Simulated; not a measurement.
# FH₆N₃Si: single points with varied inputs

How do the results and run time of FH₆N₃Si respond when the settings are drawn wide?

Computed with an electronic-structure code, Gaussian basis. Level: the settings change from run to run.

### Step 1. The relaxed structure

An earlier PBE0-D4 in a triple-zeta def2 set relaxation fixed the geometry.

SMILES `N[Si](N)(N)F`, 11 atoms, charge 0, spin multiplicity 1.

Atoms are counted from 1 here; the program's logs count them from 0.

Bond lengths: N1–Si2 1.699 Å, N1–H6 1.005 Å, N1–H7 1.005 Å, Si2–N3 1.698 Å, Si2–N4 1.698 Å, Si2–F5 1.608 Å, N3–H8 1.004 Å, N3–H9 1.005 Å, N4–H10 1.005 Å, N4–H11 1.004 Å. Angles: Si2–N1–H6 123.1°, Si2–N1–H7 120.2°, H6–N1–H7 112.8°, N1–Si2–N3 110.1°, N1–Si2–N4 110.5°, N1–Si2–F5 108.7°, N3–Si2–N4 110.6°, N3–Si2–F5 108.6°, N4–Si2–F5 108.3°, Si2–N3–H8 120.4°, Si2–N3–H9 123.3°, H8–N3–H9 112.9°, Si2–N4–H10 123.2°, Si2–N4–H11 120.4°, H10–N4–H11 112.9°.

As a file:

```xyz
11
charge 0, multiplicity 1
N    -1.4798   -0.6609   -0.0040
Si   -0.0842    0.3076   -0.0105
N     0.8071    0.0587    1.4131
N     0.8666   -0.0300   -1.3766
F    -0.5285    1.8514   -0.0742
H    -2.3243   -0.4025    0.4762
H    -1.6397   -1.3214   -0.7437
H     0.4988   -0.6111    2.0951
H     1.4418    0.7395    1.7922
H     0.7040    0.3875   -2.2764
H     1.8036   -0.3758   -1.2704
```

### Step 2. B2GP-PLYP/def2-SVP

This run has charge +1, multiplicity 2, atoms shaken by 0.03 Å, high accuracy.

Input file in.yaml:

```yaml
crystal:
  periodic: [false, false, false]
  atoms:
    - {symbol: N, position_ang: [-1.464428, -0.699456, -0.032443]}
    - {symbol: Si, position_ang: [-0.064462, 0.313226, 0.038845]}
    - {symbol: N, position_ang: [0.793472, 0.055139, 1.450205]}
    - {symbol: N, position_ang: [0.874777, -0.043119, -1.378966]}
    - {symbol: F, position_ang: [-0.500971, 1.892430, -0.093032]}
    - {symbol: H, position_ang: [-2.343291, -0.366796, 0.478749]}
    - {symbol: H, position_ang: [-1.640593, -1.328773, -0.779748]}
    - {symbol: H, position_ang: [0.501815, -0.577951, 2.145559]}
    - {symbol: H, position_ang: [1.462916, 0.732919, 1.782450]}
    - {symbol: H, position_ang: [0.670818, 0.330147, -2.298783]}
    - {symbol: H, position_ang: [1.865878, -0.423230, -1.272494]}
basis:
  gaussian: {orbitals: def2-SVP}
total_charge: 1
magnetization: {spin_polarized: true, initial_magnetization: 1}
hamiltonian: {xc: {name: B2GP-PLYP}}
accuracy: high
output: {forces: true}
```

Run with:

```console
$ dft run in.yaml --threads 4 --pin off --events-out ev --progress --plain --max-ram 10444MiB
```

Standard output, cut to the lines that bear on the results:

```text
Functional definition: B2GP-PLYP
  name "B2GP-PLYP"
  cite "Karton, Tarnopolsky, Lamère, Schatz & Martin, J. Phys. Chem. A 112, 12868 (2008) doi:10.1021/jp801805p"
  cite "Becke, Phys. Rev. A 38, 3098 (1988) doi:10.1103/PhysRevA.38.3098"
  cite "Lee, Yang & Parr, Phys. Rev. B 37, 785 (1988) doi:10.1103/PhysRevB.37.785"
[...]
2399 factors; integrals over basis functions are off by at most 4.0e-9 eV
[...]
mean field -15127.57230984 eV, -555.9280285497 hartree, gradient 8.1e-8 eV, S^2 0.755737; 1 other end points of the search recorded, 0 dependent functions left out
9 core orbitals not correlated: weight in the atoms' cores, before any rotation towards them, 1.000 or more for the frozen orbitals, at most 0.000 for the correlated occupied ones
reference -15127.57232878 eV, -555.9280292458 hartree; 16, 15 occupied and 79, 80 virtual orbitals, 2399 factors
second order -23.42021802 eV of doubles, -0.00000000 eV of singles
[...]
Total energy: -15136.00360727 eV, -556.2378730154 hartree
Atom 0 at    -1.464428    -0.699456    -0.032443 Å, force     0.053252     1.850125     1.199918 eV/Å
Atom 1 at    -0.064462     0.313226     0.038845 Å, force    -4.684446     0.587734     3.794519 eV/Å
Atom 2 at     0.793472     0.055139     1.450205 Å, force     1.014035     1.169891    -1.521510 eV/Å
Atom 3 at     0.874777    -0.043119    -1.378966 Å, force     3.218487    -0.470715    -1.205298 eV/Å
Atom 4 at    -0.500971     1.892430    -0.093032 Å, force     0.979604    -1.100299    -0.525806 eV/Å
Atom 5 at    -2.343291    -0.366796     0.478749 Å, force     1.695101    -0.708614    -1.124835 eV/Å
Atom 6 at    -1.640593    -1.328773    -0.779748 Å, force    -0.491203    -0.677900    -0.602451 eV/Å
Atom 7 at     0.501815    -0.577951     2.145559 Å, force    -0.472469    -1.041126     0.896433 eV/Å
Atom 8 at     1.462916     0.732919     1.782450 Å, force     0.158891     0.098214     0.290347 eV/Å
Atom 9 at     0.670818     0.330147    -2.298783 Å, force    -0.143446     0.049337    -0.823149 eV/Å
Atom 10 at     1.865878    -0.423230    -1.272494 Å, force    -1.327806     0.243352    -0.378167 eV/Å
Dipole moment:     0.740009    -0.574274    -0.801835 e Å
```

It took 45 s on 4 threads of Arm Neoverse N1, shared host; peak memory 0.89 GiB.

Largest force 6.057 eV/Å, ⟨S²⟩ 0.756.

### Step 3. B3LYP/x2c-TZVPPall

This run has a point charge of 2.00 e beside it.

Input file in.yaml:

```yaml
crystal:
  periodic: [false, false, false]
  atoms:
    - {symbol: N, position_ang: [-1.479797, -0.660943, -0.003954]}
    - {symbol: Si, position_ang: [-0.084248, 0.307640, -0.010522]}
    - {symbol: N, position_ang: [0.807051, 0.058693, 1.413144]}
    - {symbol: N, position_ang: [0.866628, -0.030011, -1.376649]}
    - {symbol: F, position_ang: [-0.528460, 1.851448, -0.074159]}
    - {symbol: H, position_ang: [-2.324305, -0.402493, 0.476217]}
    - {symbol: H, position_ang: [-1.639687, -1.321372, -0.743749]}
    - {symbol: H, position_ang: [0.498814, -0.611150, 2.095066]}
    - {symbol: H, position_ang: [1.441833, 0.739545, 1.792156]}
    - {symbol: H, position_ang: [0.703998, 0.387457, -2.276409]}
    - {symbol: H, position_ang: [1.803571, -0.375817, -1.270445]}
basis:
  gaussian: {orbitals: x2c-TZVPPall, point_charges: [{charge: 2.00, position_ang: [4.942, -0.904, -0.534]}]}
hamiltonian: {xc: {name: B3LYP}}
output: {forces: true}
```

Launched as before.

Standard output, cut to the lines that bear on the results:

```text
Functional definition: B3LYP
  name "B3LYP"
  cite "Stephens, Devlin, Chabalowski & Frisch, J. Phys. Chem. 98, 11623 (1994) doi:10.1021/j100096a001"
  cite "Becke, Phys. Rev. A 38, 3098 (1988) doi:10.1103/PhysRevA.38.3098"
  cite "Lee, Yang & Parr, Phys. Rev. B 37, 785 (1988) doi:10.1103/PhysRevB.37.785"
  cite "Vosko, Wilk & Nusair, Can. J. Phys. 58, 1200 (1980) doi:10.1139/p80-159"
[...]
1277 factors; their error is unknown
[...]
mean field -15193.11557487 eV, -558.3366991130 hartree, gradient 1.7e-5 eV, S^2 0.000000; 0 other end points of the search recorded, 0 dependent functions left out
[...]
reference -15193.11582894 eV, -558.3367084496 hartree; 25, 25 occupied and 225, 225 virtual orbitals, 1277 factors
Total energy: -15193.11582894 eV, -558.3367084496 hartree
Relativity: scalar
Atom 0 at    -1.479797    -0.660943    -0.003954 Å, force     0.652530     0.073490    -0.138642 eV/Å
Atom 1 at    -0.084248     0.307640    -0.010522 Å, force    -1.940796     0.392199     0.479928 eV/Å
Atom 2 at     0.807051     0.058693     1.413144 Å, force     1.119433    -0.337771    -0.177612 eV/Å
Atom 3 at     0.866628    -0.030011    -1.376649 Å, force     0.698203    -0.092319    -0.380226 eV/Å
Atom 4 at    -0.528460     1.851448    -0.074159 Å, force     0.408062    -0.219915    -0.027035 eV/Å
Atom 5 at    -2.324305    -0.402493     0.476217 Å, force    -0.084523     0.021626     0.021398 eV/Å
Atom 6 at    -1.639687    -1.321372    -0.743749 Å, force    -0.139745    -0.067754    -0.001533 eV/Å
Atom 7 at     0.498814    -0.611150     2.095066 Å, force    -0.128908     0.025957     0.133601 eV/Å
Atom 8 at     1.441833     0.739545     1.792156 Å, force    -0.266303     0.217093     0.261492 eV/Å
Atom 9 at     0.703998     0.387457    -2.276409 Å, force    -0.032745     0.008210    -0.160733 eV/Å
Atom 10 at     1.803571    -0.375817    -1.270445 Å, force     0.007450    -0.066908    -0.066642 eV/Å
Dipole moment:    -0.489907    -0.159260     0.088165 e Å
```

Wall time 7.5 s (4 threads of Arm Neoverse N1, shared host); peak memory 0.69 GiB.

Largest force 2.037 eV/Å, dipole 2.51 D.

### Step 4. B2PLYP/aug-cc-pVTZ

Options: coordinates scaled by 0.96, density fitting with def2-universal-jkfit.

Input file in.yaml:

```yaml
crystal:
  periodic: [false, false, false]
  atoms:
    - {symbol: N, position_ang: [-1.420605, -0.634505, -0.003796]}
    - {symbol: Si, position_ang: [-0.080878, 0.295334, -0.010101]}
    - {symbol: N, position_ang: [0.774769, 0.056345, 1.356618]}
    - {symbol: N, position_ang: [0.831963, -0.028810, -1.321583]}
    - {symbol: F, position_ang: [-0.507322, 1.777390, -0.071193]}
    - {symbol: H, position_ang: [-2.231333, -0.386393, 0.457169]}
    - {symbol: H, position_ang: [-1.574100, -1.268517, -0.713999]}
    - {symbol: H, position_ang: [0.478862, -0.586704, 2.011264]}
    - {symbol: H, position_ang: [1.384160, 0.709963, 1.720470]}
    - {symbol: H, position_ang: [0.675838, 0.371959, -2.185352]}
    - {symbol: H, position_ang: [1.731428, -0.360784, -1.219627]}
basis:
  gaussian: {orbitals: aug-cc-pVTZ, fitting: {mean_field: def2-universal-jkfit}}
hamiltonian: {xc: {name: B2PLYP}}
```

The command is unchanged.

Standard output, cut to the lines that bear on the results:

```text
Functional definition: B2PLYP
  name "B2PLYP"
  cite "Grimme, J. Chem. Phys. 124, 034108 (2006) doi:10.1063/1.2148954"
  cite "Becke, Phys. Rev. A 38, 3098 (1988) doi:10.1103/PhysRevA.38.3098"
  cite "Lee, Yang & Parr, Phys. Rev. B 37, 785 (1988) doi:10.1103/PhysRevB.37.785"
[...]
544 factors; integrals over basis functions are off by at most 8.9e-1 eV
[...]
mean field -15153.09434012 eV, -556.8659458632 hartree, gradient 2.2e-6 eV, S^2 0.000000; 0 other end points of the search recorded, 0 dependent functions left out
9 core orbitals not correlated: weight in the atoms' cores, before any rotation towards them, 1.000 or more for the frozen orbitals, at most 0.000 for the correlated occupied ones
reference -15153.09452934 eV, -556.8659528170 hartree; 16, 16 occupied and 347, 347 virtual orbitals, 544 factors
second order -33.17312474 eV of doubles, -0.00000000 eV of singles
Total energy: -15162.05127302 eV, -557.1951070761 hartree
```

Run time: 12 s. Hardware: 4 threads of Arm Neoverse N1, shared host; peak memory 0.7 GiB.

### Step 5. BHLYP/cc-pVTZ-DK

This run has coordinates scaled by 1.12, finite nuclei.

Input file in.yaml:

```yaml
crystal:
  periodic: [false, false, false]
  atoms:
    - {symbol: N, position_ang: [-1.657372, -0.740256, -0.004429]}
    - {symbol: Si, position_ang: [-0.094358, 0.344557, -0.011785]}
    - {symbol: N, position_ang: [0.903897, 0.065736, 1.582721]}
    - {symbol: N, position_ang: [0.970624, -0.033612, -1.541847]}
    - {symbol: F, position_ang: [-0.591876, 2.073621, -0.083058]}
    - {symbol: H, position_ang: [-2.603222, -0.450792, 0.533363]}
    - {symbol: H, position_ang: [-1.836450, -1.479936, -0.832999]}
    - {symbol: H, position_ang: [0.558672, -0.684488, 2.346474]}
    - {symbol: H, position_ang: [1.614853, 0.828291, 2.007215]}
    - {symbol: H, position_ang: [0.788478, 0.433952, -2.549578]}
    - {symbol: H, position_ang: [2.020000, -0.420915, -1.422898]}
basis:
  gaussian: {orbitals: cc-pVTZ-DK, nuclear_model: gaussian}
hamiltonian: {xc: {name: BHLYP}}
```

Launched as before.

Standard output:

```text
Functional definition: BHLYP
  name "BHLYP"
  cite "Becke, J. Chem. Phys. 98, 1372 (1993) doi:10.1063/1.464304"
  cite "Becke, Phys. Rev. A 38, 3098 (1988) doi:10.1103/PhysRevA.38.3098"
  cite "Lee, Yang & Parr, Phys. Rev. B 37, 785 (1988) doi:10.1103/PhysRevB.37.785"
  parameter a = 0.5
  exchange = (1 - a)*b88_x + a*exact_x
  correlation = lyp_c
1472 factors; their error is unknown
mean field evaluation 1: about -15173.4263 eV, gradient 7.6e1 eV
mean field evaluation 2: about -15170.1712 eV, gradient 8.5e1 eV
mean field evaluation 4: about -15183.9670 eV, gradient 1.4e0 eV
mean field evaluation 8: about -15183.9686 eV, gradient 1.7e-2 eV
mean field evaluation 16: about -15184.0704 eV, gradient 2.1e-5 eV
mean field -15184.07040546 eV, -558.0042952679 hartree, gradient 2.1e-5 eV, S^2 0.000000; 0 other end points of the search recorded, 0 dependent functions left out
reference -15184.07058283 eV, -558.0043017864 hartree; 25, 25 occupied and 213, 213 virtual orbitals, 1472 factors
Total energy: -15184.07058283 eV, -558.0043017864 hartree
Relativity: scalar
```

Wall time 3.9 s (4 threads of Arm Neoverse N1, shared host).

[end of part 1 of 2]
